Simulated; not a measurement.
# Al5W: further runs on a relaxed guess, part 3 of 3

The task, for Al5W: see whether it has a gap, which orbitals make up the states near it and how charge is shared, tighten the relaxation and test it by its phonons.

DFT PBE, scalar-relativistic, plane waves, PAW. The steps go on from the part before.

**6. Force constants and dispersion**

The input, input.yaml:

```yaml
crystal:
  lattice:
    - [4.9112694355, -2.9e-09, 0.0]
    - [-2.4556347152, 4.2532840974, 0.0]
    - [0.0, 0.0, 8.8889944563]
  atoms:
    - { symbol: Al, position: [0.0, 0.0, 0.75] }
    - { symbol: Al, position: [0.0, 0.0, 0.25] }
    - { symbol: Al, position: [0.3333333333, 0.6666666667, 0.75] }
    - { symbol: Al, position: [0.6666666667, 0.3333333333, 0.25] }
    - { symbol: Al, position: [0.3381461286, 0.3381461286, 0.0] }
    - { symbol: Al, position: [0.0, 0.3381461286, 0.5] }
    - { symbol: Al, position: [0.3381461286, 0.0, 0.5] }
    - { symbol: Al, position: [0.6618538714, 0.0, 0.0] }
    - { symbol: Al, position: [0.0, 0.6618538714, 0.0] }
    - { symbol: Al, position: [0.6618538714, 0.6618538714, 0.5] }
    - { symbol: W, position: [0.3333333333, 0.6666666667, 0.25] }
    - { symbol: W, position: [0.6666666667, 0.3333333333, 0.75] }
basis:
  ecutwfc: 420
kpoints:
  mp_grid: { grid: [12, 12, 4] }
hamiltonian:
  xc: pbe
scf:
  occupations: { method: fermi_dirac, width: 0.15 }
output:
  eigenvalues: true
phonons:
  method: dfpt
  qmesh: [2, 2, 1]
  temperatures: { t_max: 1000, t_step: 100 }
  qpath:
    path:
      - [[0.0, 0.0, 0.0], [0.5, 0.0, 0.0], [0.33333333, 0.33333333, 0.0], [0.0, 0.0, 0.0], [0.0, 0.0, 0.5], [0.5, 0.0, 0.5], [0.33333333, 0.33333333, 0.5], [0.0, 0.0, 0.5]]
      - [[0.5, 0.0, 0.5], [0.5, 0.0, 0.0]]
      - [[0.33333333, 0.33333333, 0.5], [0.33333333, 0.33333333, 0.0]]
    npoints: 8
```

Command:

```bash
> dft run input.yaml --threads 1 --pin off --max-ram 2560MiB --backend cpu --events-out ev --progress --plain --runs-dir out
```

The log of the run:

```text
Warning: RAYON_NUM_THREADS=1 ignored (pool sized by the plan → 1); use --threads N
band count auto-derived: 42 (N_el = 58.0; filled up to band 29; 41 by the electrons, moments and atoms)
Engine: dft, x86_64-unknown-linux-gnu
Pseudopotentials: kind: paw
Pseudopotential: Al, paw, valence charge 3, recommended cutoff 420 eV (normal), Al.paw
Pseudopotential: W, paw, valence charge 14, recommended cutoff 420 eV (normal), W.paw
Functional definition: PBE
  parameter kappa = 0.804
  parameter beta = 0.06672455060314922
  exchange = pbe_x(kappa = kappa, mu = beta*pi^2/3)
  correlation = pbe_c(beta = beta)
Crystal: 12 atoms, lattice volume = 185.682 Å³
Basis set: ecut = 420 eV, 3611 PW (Γ), exchange–correlation on 72×72×120 points (8 copies of the dense FFT grid, shifted against one another)
Bands: 42, of which v1, the nominal top of the filled ones, is band 29 counted from 1 (28 counted from 0)
Symmetry: 12 space group operations
k-points: 57 of 576 (time reversal used)
Non-local potential: Al, projectors of the file, l = 0: 2, l = 1: 2, l = 2: 1
Non-local potential: W, projectors of the file, l = 0: 3, l = 1: 2, l = 2: 2, l = 3: 1
PAW form: soft (Blöchl's): semilocal exchange-correlation on the pseudo side does not see the compensation charge
PAW one-centre angular grid: Al, 110 points (default); XC on 64 Gauss nodes
PAW one-centre angular grid: W, 590 points (default); XC on 64 Gauss nodes
Initial density: superposition of atomic densities (neutral atoms: chi_scale 0, normalization atom), corrected by the library's trained network
Initial wavefunctions: pseudopotential atomic-orbital guess
Functional: x = pbe(κ = 0.804, μ = 0.2195149727645171), c = pbe(β = 0.06672455060314922)
SCF iter   1: F=—  HF=-26146.614787 eV  |F-HF|=—  |Δ(HF+E_count)|=         —  Δρ=2.67e-3  dr2=2.16e-2  ethr=1.77e-3  ⟨swp⟩=6.9  Hψ=11095  notcnv=0
preconditioner: auto → Kerker (q_TF=auto, 2.247 Å⁻¹)  [metal: Δε(μ)=0.026 eV  Ē_g=6.514 eV  σ=0.150 eV  W_gap=0.04  n_scr=36 (ndim 8)  ℏωp=17.7 eV  f_vac=0.000  D(μ)=2.13/eV (n_scr^D=4)]
SCF iter   2: F=—  HF=-26146.614328 eV  |F-HF|=—  |Δ(HF+E_count)|=   4.59e-4  Δρ=1.35e-3  dr2=3.84e-3  ethr=3.72e-5  ⟨swp⟩=1.4  Hψ=3091  notcnv=0
SCF iter   3: F=—  HF=-26146.614353 eV  |F-HF|=—  |Δ(HF+E_count)|=   2.45e-5  Δρ=3.52e-4  dr2=2.82e-4  ethr=6.61e-6  ⟨swp⟩=1.8  Hψ=3128  notcnv=0
SCF iter   4: F=—  HF=-26146.614319 eV  |F-HF|=—  |Δ(HF+E_count)|=   3.36e-5  Δρ=3.37e-5  dr2=1.62e-6  ethr=4.86e-7  ⟨swp⟩=2.4  Hψ=3516  notcnv=0
SCF iter   5: F=—  HF=-26146.614258 eV  |F-HF|=—  |Δ(HF+E_count)|=   6.11e-5  Δρ=5.14e-6  dr2=4.86e-8  ethr=2.79e-9  ⟨swp⟩=2.3  Hψ=3682  notcnv=0
SCF iter   6: F=—  HF=-26146.614258 eV  |F-HF|=—  |Δ(HF+E_count)|=   9.70e-9  Δρ=7.58e-7  dr2=1.24e-9  ethr=8.38e-11  ⟨swp⟩=2.3  Hψ=3663  notcnv=0
SCF iter   7: F=—  HF=-26146.614258 eV  |F-HF|=—  |Δ(HF+E_count)|=  2.55e-10  Δρ=1.01e-7  dr2=1.47e-11  ethr=2.13e-12  ⟨swp⟩=2.4  Hψ=3727  notcnv=0
SCF iter   8: F=-26146.614258 eV  HF=-26146.614258 eV  |F-HF|=1.09e-11  |Δ(HF+E_count)|=  1.09e-11  Δρ=1.40e-8  dr2=3.91e-13  ethr=1.00e-12  ⟨swp⟩=5.9  Hψ=9783  notcnv=0
SCF 1 converged in 8 iterations: F = -26146.614258 eV  dr2 = 3.91e-13
phonons: the bands overlap, so this run is a metal and interpolates without the dipole-dipole term. If the crystal is really an insulator or semiconductor, its LO-TO splitting is missing
NSCF: frozen V_eff on 57 k-points
NSCF: frozen V_eff on 292 k-points
NSCF: frozen V_eff on 292 k-points
DFPT response loops at q = (0, 0, 0) (fractional): preconditioner auto → Kerker (q_TF=auto, 2.247 Å⁻¹) (partly filled bands, converged f_vac=0.000); β = 1.00, the filter's whole step (`scf.mixing.beta` (0.50) is not read by the response loops under this deck's `scf.mixing.preconditioner`; to damp them name `kerker` or `kerker_dos`, under which they read `scf.mixing.beta`, and type it under 1.00, their step now; both keys bind the ground state too); Broyden in place of MSR1
the response loops of the zone centre start from zero, take more passes and end by a threshold: the memory limit or budget leaves too little room for the subspace of the ground state's own states beside the solves, or none could be made (phonons.method)
NSCF: frozen V_eff on 584 k-points
```

Wall time 43 min (1 thread of Intel Xeon Platinum 8259CL at 2.50GHz (Skylake/Cascade Lake), shared host).

The run hit its time limit, so its numbers aren't used.

**7. Linear response at Γ**

Edit input.yaml of step 6 so:

```diff
@@ -30,9 +30 @@
   method: dfpt
-  qmesh: [2, 2, 1]
-  temperatures: { t_max: 1000, t_step: 100 }
-  qpath:
-    path:
-      - [[0.0, 0.0, 0.0], [0.5, 0.0, 0.0], [0.33333333, 0.33333333, 0.0], [0.0, 0.0, 0.0], [0.0, 0.0, 0.5], [0.5, 0.0, 0.5], [0.33333333, 0.33333333, 0.5], [0.0, 0.0, 0.5]]
-      - [[0.5, 0.0, 0.5], [0.5, 0.0, 0.0]]
-      - [[0.33333333, 0.33333333, 0.5], [0.33333333, 0.33333333, 0.0]]
-    npoints: 8
```

Command:

```bash
> dft run input.yaml --threads 1 --pin off --max-ram 2560MiB --backend cpu --events-out ev --progress --plain --runs-dir out
```

The log of the run:

```text
Warning: RAYON_NUM_THREADS=1 ignored (pool sized by the plan → 1); use --threads N
band count auto-derived: 42 (N_el = 58.0; filled up to band 29; 41 by the electrons, moments and atoms)
[... 9 set-up lines as earlier in the session ...]
Crystal: 12 atoms, lattice volume = 185.682 Å³
Basis set: ecut = 420 eV, 3611 PW (Γ), exchange–correlation on 72×72×120 points (8 copies of the dense FFT grid, shifted against one another)
Bands: 42, of which v1, the nominal top of the filled ones, is band 29 counted from 1 (28 counted from 0)
[... 1 set-up line as earlier in the session ...]
k-points: 292 of 576 (irreducible under 1 space group operation, time reversal used)
[... 8 set-up lines as earlier in the session ...]
SCF iter   1: F=—  HF=-26146.614827 eV  |F-HF|=—  |Δ(HF+E_count)|=         —  Δρ=2.67e-3  dr2=2.16e-2  ethr=1.77e-3  ⟨swp⟩=7.0  Hψ=57302  notcnv=0
preconditioner: auto → Kerker (q_TF=auto, 2.247 Å⁻¹)  [metal: Δε(μ)=0.026 eV  Ē_g=6.514 eV  σ=0.150 eV  W_gap=0.04  n_scr=36 (ndim 8)  ℏωp=17.7 eV  f_vac=0.000  D(μ)=2.13/eV (n_scr^D=4)]
SCF iter   2: F=—  HF=-26146.614327 eV  |F-HF|=—  |Δ(HF+E_count)|=   4.99e-4  Δρ=1.35e-3  dr2=3.83e-3  ethr=3.72e-5  ⟨swp⟩=1.4  Hψ=16148  notcnv=0
SCF iter   3: F=—  HF=-26146.614350 eV  |F-HF|=—  |Δ(HF+E_count)|=   2.26e-5  Δρ=3.53e-4  dr2=2.83e-4  ethr=6.61e-6  ⟨swp⟩=1.7  Hψ=15750  notcnv=0
SCF iter   4: F=—  HF=-26146.614312 eV  |F-HF|=—  |Δ(HF+E_count)|=   3.84e-5  Δρ=3.39e-5  dr2=1.64e-6  ethr=4.88e-7  ⟨swp⟩=2.4  Hψ=17662  notcnv=0
SCF iter   5: F=—  HF=-26146.614258 eV  |F-HF|=—  |Δ(HF+E_count)|=   5.37e-5  Δρ=5.20e-6  dr2=4.97e-8  ethr=2.83e-9  ⟨swp⟩=2.3  Hψ=18916  notcnv=0
SCF iter   6: F=—  HF=-26146.614258 eV  |F-HF|=—  |Δ(HF+E_count)|=   9.93e-9  Δρ=7.71e-7  dr2=1.30e-9  ethr=8.56e-11  ⟨swp⟩=2.2  Hψ=18634  notcnv=0
SCF iter   7: F=—  HF=-26146.614258 eV  |F-HF|=—  |Δ(HF+E_count)|=  2.62e-10  Δρ=1.02e-7  dr2=1.52e-11  ethr=2.24e-12  ⟨swp⟩=2.3  Hψ=19010  notcnv=0
SCF iter   8: F=-26146.614258 eV  HF=-26146.614258 eV  |F-HF|=1.46e-11  |Δ(HF+E_count)|=  2.18e-11  Δρ=1.42e-8  dr2=3.99e-13  ethr=1.00e-12  ⟨swp⟩=6.0  Hψ=50707  notcnv=0
SCF 1 converged in 8 iterations: F = -26146.614258 eV  dr2 = 3.99e-13
DFPT response loops at Γ: preconditioner auto → Kerker (q_TF=auto, 2.247 Å⁻¹) (partly filled bands, converged f_vac=0.000); β = 1.00, the filter's whole step (`scf.mixing.beta` (0.50) is not read by the response loops under this deck's `scf.mixing.preconditioner`; to damp them name `kerker` or `kerker_dos`, under which they read `scf.mixing.beta`, and type it under 1.00, their step now; both keys bind the ground state too); Broyden in place of MSR1
the run's response loops start from zero, take more passes and end by a threshold: the memory limit or budget leaves too little room for the subspace of the ground state's own states beside the solves, or none could be made (phonons.method)
```

It took 14 min on 1 thread of Intel Xeon Platinum 8259CL at 2.50GHz (Skylake/Cascade Lake), shared host.

The run hit its time limit, so its numbers aren't used.

**8. Summary of results**

This closing draws on all 3 parts.

```
                 quantity                 value
                      gap          none (metal)
states at the Fermi level  1.95 per eV per cell
```

In words: There is no gap at this level. Of the projected weight within 0.25 eV of the Fermi level, the largest part is Al 3p (45 %) and W 5d (42 %). These runs have no spin-orbit coupling; with W it would split and shift bands.
